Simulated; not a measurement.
# AsNH₂ (singlet): correlated methods under varied settings at a displaced geometry (v2), part 2 of 2

Gaussian basis; the settings change from run to run. Earlier steps stand in the parts before.

## 7. BCCD on UHF/cc-pVDZ

File in.yaml:

```yaml
crystal:
  periodic: [false, false, false]
  atoms:
    - {symbol: N, position_ang: [0.136862, -0.005753, 1.396338]}
    - {symbol: As, position_ang: [-0.028012, 0.002621, -0.229770]}
    - {symbol: H, position_ang: [0.048608, -1.230156, -1.171551]}
    - {symbol: H, position_ang: [0.131717, 1.115281, -1.153337]}
basis:
  gaussian: {orbitals: cc-pVDZ, fitting: {mean_field: def2-universal-jkfit}}
magnetization: {spin_polarized: true, initial_magnetization: 0}
correlation: {method: bccd, electrons: valence, diis_vectors: 12}
output: {forces: true}
```

Launch:

```console
> dft run in.yaml --threads 1 --pin off --events-out ev --progress --plain --max-ram 2393MiB
```

What it wrote:

```text
Functional definition: HF
  name "HF"
  cite "Fock, Z. Phys. 61, 126 (1930) doi:10.1007/BF01340294"
  parent pbe
  exchange = exact_x
  correlation = 0
379 factors; integrals over basis functions are off by at most 3.7e-1 eV
mean field evaluation 1: about -62298.5335 eV, gradient 3.0e1 eV
mean field evaluation 2: about -62296.5566 eV, gradient 3.7e1 eV
mean field evaluation 4: about -62303.6274 eV, gradient 1.5e0 eV
mean field evaluation 8: about -62303.7032 eV, gradient 5.4e-2 eV
mean field evaluation 16: about -62303.7033 eV, gradient 3.5e-5 eV
mean field evaluation 32: about -62303.8761 eV, gradient 1.2e0 eV
mean field evaluation 64: about -62303.9139 eV, gradient 5.8e-1 eV
mean field evaluation 96: about -62303.2030 eV, gradient 9.3e0 eV
mean field evaluation 128: about -62303.9226 eV, gradient 1.6e-3 eV
mean field evaluation 160: about -62303.8393 eV, gradient 1.4e0 eV
mean field evaluation 192: about -62298.6209 eV, gradient 1.5e1 eV
mean field evaluation 224: about -62298.7023 eV, gradient 2.8e-1 eV
mean field evaluation 256: about -62303.1372 eV, gradient 7.0e-2 eV
mean field evaluation 288: about -62300.3969 eV, gradient 1.2e-3 eV
mean field evaluation 320: about -62298.7980 eV, gradient 8.6e-3 eV
mean field evaluation 352: about -62299.5885 eV, gradient 5.4e0 eV
mean field evaluation 384: about -62303.1374 eV, gradient 3.3e-3 eV
mean field evaluation 416: about -62294.5972 eV, gradient 2.1e1 eV
mean field evaluation 448: about -62298.7979 eV, gradient 2.9e-2 eV
mean field -62303.92263313 eV, -2289.6269256520 hartree, gradient 4.8e-6 eV, S^2 0.504400; 12 other end points of the search recorded, 0 dependent functions left out
determinant -62303.92263313 eV, -2289.6269256520 hartree, with singles and doubles -62312.60273009 eV, -2289.9459133315 hartree
determinant -62303.13742429 eV, -2289.5980697592 hartree, with singles and doubles -62310.91873002 eV, -2289.8840274704 hartree
10 core orbitals not correlated: weight in the atoms' cores, before any rotation towards them, 1.000 or more for the frozen orbitals, at most 0.000 for the correlated occupied ones
reference -62303.92263313 eV, -2289.6269256520 hartree; 11, 11 occupied and 30, 30 virtual orbitals, 379 factors
second order -7.51316235 eV of doubles, -0.00000000 eV of singles
cycle   1  -8.58422998 eV  change    9.6e-2 eV  update   7.1e-2
cycle   2  -8.72143490 eV  change   -1.4e-1 eV  update   2.6e-2
cycle   3  -8.67905526 eV  change    4.2e-2 eV  update   1.9e-2
cycle   4  -8.67027442 eV  change    8.8e-3 eV  update   1.4e-2
cycle   5  -8.67177808 eV  change   -1.5e-3 eV  update   9.1e-3
cycle   6  -8.66994264 eV  change    1.8e-3 eV  update   4.9e-3
cycle   7  -8.66742926 eV  change    2.5e-3 eV  update   2.5e-3
cycle   8  -8.66719103 eV  change    2.4e-4 eV  update   1.1e-3
cycle   9  -8.66714031 eV  change    5.1e-5 eV  update   5.3e-4
cycle  10  -8.66704734 eV  change    9.3e-5 eV  update   2.9e-4
cycle  11  -8.66704591 eV  change    1.4e-6 eV  update   1.2e-4
cycle  12  -8.66690348 eV  change    1.4e-4 eV  update   6.3e-5
cycle  13  -8.66686458 eV  change    3.9e-5 eV  update   4.1e-5
cycle  14  -8.66689522 eV  change   -3.1e-5 eV  update   3.3e-5
cycle  15  -8.66689535 eV  change   -1.3e-7 eV  update   2.4e-5
cycle  16  -8.66689423 eV  change    1.1e-6 eV  update   1.4e-5
cycle  17  -8.66689556 eV  change   -1.3e-6 eV  update   8.0e-6
cycle  18  -8.66689289 eV  change    2.7e-6 eV  update   5.1e-6
cycle  19  -8.66689575 eV  change   -2.9e-6 eV  update   2.9e-6
cycle  20  -8.66689466 eV  change    1.1e-6 eV  update   1.5e-6
cycle  21  -8.66689451 eV  change    1.5e-7 eV  update   7.4e-7
cycle  22  -8.66689478 eV  change   -2.7e-7 eV  update   3.8e-7
cycle  23  -8.66689484 eV  change   -5.6e-8 eV  update   2.3e-7
WARN: the results are in doubt because among natural orbitals full CI differs from the method by -0.107 eV
the calculation of the forces begins
Total energy: -62312.58952797 eV, -2289.9454281626 hartree
Atom 0 at     0.136862    -0.005753     1.396338 Å, force    -0.006694     0.067295     1.190667 eV/Å
Atom 1 at    -0.028012     0.002621    -0.229770 Å, force     0.107751    -1.586129    -0.645829 eV/Å
Atom 2 at     0.048608    -1.230156    -1.171551 Å, force    -0.140330     0.444542     0.292151 eV/Å
Atom 3 at     0.131717     1.115281    -1.153337 Å, force     0.039273     1.074291    -0.836990 eV/Å
Dipole moment:    -0.049389     0.034962    -0.777294 e Å
In doubt: among natural orbitals full CI differs from the method by -0.107 eV
```

Run time: 18 s. Hardware: 1 thread of Arm Neoverse V1, shared host.

From the report: ⟨S²⟩ of the determinant 0.504 (pure singlet: 0.00); correlation -8.6669 eV; largest double amplitude 0.15. The determinant is far from a pure spin state, so its energy mixes those of several spin states (harmless only where they are near-degenerate, as at dissociation). Mind the lines of doubt at the end of the log.

## 8. CISD/cc-pVDZ

File in.yaml:

```yaml
crystal:
  periodic: [false, false, false]
  atoms:
    - {symbol: N, position_ang: [0.136862, -0.005753, 1.396338]}
    - {symbol: As, position_ang: [-0.028012, 0.002621, -0.229770]}
    - {symbol: H, position_ang: [0.048608, -1.230156, -1.171551]}
    - {symbol: H, position_ang: [0.131717, 1.115281, -1.153337]}
basis:
  gaussian: {orbitals: cc-pVDZ}
correlation: {active_space: {ras: {orbitals: [6, 0, 30], electrons: 12, max_holes: 2, max_particles: 2}, fixed_orbitals: true}}
scf: {lower_state_search: off}
```

The command is unchanged.

What it wrote:

```text
Functional definition: HF
  name "HF"
  cite "Fock, Z. Phys. 61, 126 (1930) doi:10.1007/BF01340294"
  parent pbe
  exchange = exact_x
  correlation = 0
these checks for a lower state are left out or cut short: stability, starts, cluster_reference, orbital_swaps, neighbouring_geometries, increment
550 factors; integrals over basis functions are off by at most 1.2e-3 eV
mean field evaluation 1: about -62298.5027 eV, gradient 4.2e1 eV
mean field evaluation 2: about -62298.5236 eV, gradient 4.2e1 eV
mean field evaluation 4: about -62303.4892 eV, gradient 3.6e0 eV
mean field evaluation 8: about -62303.7039 eV, gradient 3.6e-1 eV
mean field -62303.70525834 eV, -2289.6189372758 hartree, gradient 1.6e-6 eV, S^2 0.000000; 0 other end points of the search recorded, 0 dependent functions left out
reference -62303.70525834 eV, -2289.6189372758 hartree; 21, 21 occupied and 30, 30 virtual orbitals, 550 factors
state -62311.30380349 eV, -2289.8981786597 hartree
Total energy: -62311.30380349 eV, -2289.8981786597 hartree
Checks for a lower state left out: stability, starts, cluster_reference, orbital_swaps, neighbouring_geometries, increment
```

It took 1.1 s on 1 thread of Arm Neoverse V1, shared host.

From the report: 45,811 determinants.

## 9. MRCISD+Q(2,3)/6-31G

File in.yaml:

```yaml
crystal:
  periodic: [false, false, false]
  atoms:
    - {symbol: N, position_ang: [0.136862, -0.005753, 1.396338]}
    - {symbol: As, position_ang: [-0.028012, 0.002621, -0.229770]}
    - {symbol: H, position_ang: [0.048608, -1.230156, -1.171551]}
    - {symbol: H, position_ang: [0.131717, 1.115281, -1.153337]}
basis:
  gaussian: {orbitals: 6-31G, point_charges: [{charge: 0.50, position_ang: [4.344, 0.849, 0.674]}]}
correlation: {method: fic_mrcisd_q, electrons: outside_noble_gas, active_space: {window: {electrons: 2, orbitals: 3}}}
accuracy: high
```

Same command.

What it wrote:

```text
Functional definition: HF
  name "HF"
  cite "Fock, Z. Phys. 61, 126 (1930) doi:10.1007/BF01340294"
  parent pbe
  exchange = exact_x
  correlation = 0
807 factors; integrals over basis functions are off by at most 4.6e-9 eV
mean field evaluation 1: about -62287.6191 eV, gradient 4.4e1 eV
mean field evaluation 2: about -62287.6745 eV, gradient 4.4e1 eV
mean field evaluation 4: about -62293.3618 eV, gradient 3.9e0 eV
mean field evaluation 8: about -62293.6199 eV, gradient 3.2e-1 eV
mean field evaluation 16: about -62287.1329 eV, gradient 1.7e1 eV
mean field -62293.62077972 eV, -2289.2483395220 hartree, gradient 8.1e-8 eV, S^2 0.000000; 1 other end points of the search recorded, 0 dependent functions left out; unrestricted orbitals would lower it
reference -62293.62077972 eV, -2289.2483395220 hartree; 21, 21 occupied and 21, 21 virtual orbitals, 807 factors
state -62294.52767495 eV, -2289.2816673072 hartree
contracted CI cycle   1: correlation 0.00000000 eV, 0.0000000000 hartree, residual 1.69e1 eV
contracted CI cycle   2: correlation -4.11286360 eV, -0.1511449496 hartree, residual 4.15e0 eV
contracted CI cycle   3: correlation -4.45562520 eV, -0.1637412061 hartree, residual 1.36e0 eV
contracted CI cycle   4: correlation -4.49095403 eV, -0.1650395167 hartree, residual 4.53e-1 eV
contracted CI cycle   5: correlation -4.49530722 eV, -0.1651994931 hartree, residual 1.82e-1 eV
contracted CI cycle   6: correlation -4.49602240 eV, -0.1652257755 hartree, residual 7.59e-2 eV
contracted CI cycle   7: correlation -4.49613771 eV, -0.1652300132 hartree, residual 2.90e-2 eV
contracted CI cycle   8: correlation -4.49615587 eV, -0.1652306805 hartree, residual 1.21e-2 eV
contracted CI cycle   9: correlation -4.49615924 eV, -0.1652308043 hartree, residual 5.12e-3 eV
contracted CI cycle  10: correlation -4.49615978 eV, -0.1652308243 hartree, residual 2.05e-3 eV
contracted CI cycle  11: correlation -4.49615988 eV, -0.1652308279 hartree, residual 9.09e-4 eV
contracted CI cycle  12: correlation -4.49615990 eV, -0.1652308286 hartree, residual 4.21e-4 eV
contracted CI cycle  13: correlation -4.49615990 eV, -0.1652308287 hartree, residual 1.69e-4 eV
contracted CI cycle  14: correlation -4.49615990 eV, -0.1652308288 hartree, residual 6.39e-5 eV
contracted CI cycle  15: correlation -4.49615990 eV, -0.1652308288 hartree, residual 2.58e-5 eV
contracted CI cycle  16: correlation -4.49615990 eV, -0.1652308288 hartree, residual 1.08e-5 eV
contracted CI cycle  17: correlation -4.49615990 eV, -0.1652308288 hartree, residual 5.11e-6 eV
contracted CI cycle  18: correlation -4.49615990 eV, -0.1652308288 hartree, residual 2.35e-6 eV
state -62294.52767495 eV, -2289.2816673072 hartree; corrected -62299.45583515 eV, -2289.4627738541 hartree
Total energy: -62299.45583515 eV, -2289.4627738541 hartree
```

It took 2.5 s on 1 thread of Arm Neoverse V1, shared host.

From the report: 9 determinants; active occupations 1.86, 0.14, 0.00.

## 10. NEVPT2(6,5)/6-31G*

File in.yaml:

```yaml
crystal:
  periodic: [false, false, false]
  atoms:
    - {symbol: N, position_ang: [0.136862, -0.005753, 1.396338]}
    - {symbol: As, position_ang: [-0.028012, 0.002621, -0.229770]}
    - {symbol: H, position_ang: [0.048608, -1.230156, -1.171551]}
    - {symbol: H, position_ang: [0.131717, 1.115281, -1.153337]}
basis:
  gaussian: {orbitals: "6-31G*"}
correlation: {method: sc_nevpt2, electrons: outside_noble_gas, active_space: {window: {electrons: 6, orbitals: 5}}}
```

Launched as before.

What it wrote:

```text
Functional definition: HF
  name "HF"
  cite "Fock, Z. Phys. 61, 126 (1930) doi:10.1007/BF01340294"
  parent pbe
  exchange = exact_x
  correlation = 0
530 factors; integrals over basis functions are off by at most 6.7e-4 eV
mean field evaluation 1: about -62290.8841 eV, gradient 4.4e1 eV
mean field evaluation 2: about -62290.9039 eV, gradient 4.4e1 eV
mean field evaluation 4: about -62296.1055 eV, gradient 3.7e0 eV
mean field evaluation 8: about -62296.3179 eV, gradient 5.4e-1 eV
mean field evaluation 16: about -62289.4582 eV, gradient 2.0e1 eV
mean field -62296.32136831 eV, -2289.3475843223 hartree, gradient 2.8e-6 eV, S^2 0.000000; 1 other end points of the search recorded, 0 dependent functions left out; unrestricted orbitals would lower it
reference -62296.32136831 eV, -2289.3475843223 hartree; 21, 21 occupied and 33, 33 virtual orbitals, 530 factors
state -62298.31495415 eV, -2289.4208472504 hartree
state -62298.31495415 eV, -2289.4208472504 hartree; corrected -62303.77456555 eV, -2289.6214842687 hartree
Total energy: -62303.77456555 eV, -2289.6214842687 hartree
```

It took 3.4 s on 1 thread of Arm Neoverse V1, shared host.

From the report: 100 determinants; active occupations 1.99, 1.96, 1.89, 0.11, 0.04.

## 11. All runs side by side

 † marks a result that the program doubts.

| level | correlated | functions | energy (eV) | time |
| --- | --- | --- | --- | --- |
| CCSD on RHF/cc-pVDZ † | outside noble gas | 51 | -62312.1610 | 1.2 s |
| BCCD on RHF/6-31G † | outside noble gas | 42 | -62299.2397 | 1.5 s |
| CCSD on UHF/STO-3G † | valence | 25 | -61610.3820 | 1.5 s |
| BCCD(T) on RHF/def2-mTZVP | valence | 61 | -62316.5975 | 8.5 s |
| NEVPT4(SD)(4,5)/6-31G (lowest root of an average) | outside noble gas | 42 | -62299.4171 | 2.4 s |
| BCCD on UHF/cc-pVDZ † | valence | 51 | -62312.5895 | 18 s |
| CISD/cc-pVDZ | outside noble gas | 51 | -62311.3038 | 1.1 s |
| MRCISD+Q(2,3)/6-31G (beside a point charge) | outside noble gas | 42 | -62299.4558 | 2.5 s |
| NEVPT2(6,5)/6-31G* | outside noble gas | 54 | -62303.7746 | 3.4 s |

## 12. Summary of results

The summary covers parts 1 to 2.

| quantity | value |
| --- | --- |
| runs | 9 |
| quickest | CISD/cc-pVDZ, 1.1 s |
| slowest | BCCD on UHF/cc-pVDZ †, 18 s |

Total energies in different bases, with other cores or another treatment of relativity can't be set against each other. BCCD on UHF/cc-pVDZ † took 16 times as long as CISD/cc-pVDZ; the jobs differ in more than the method.
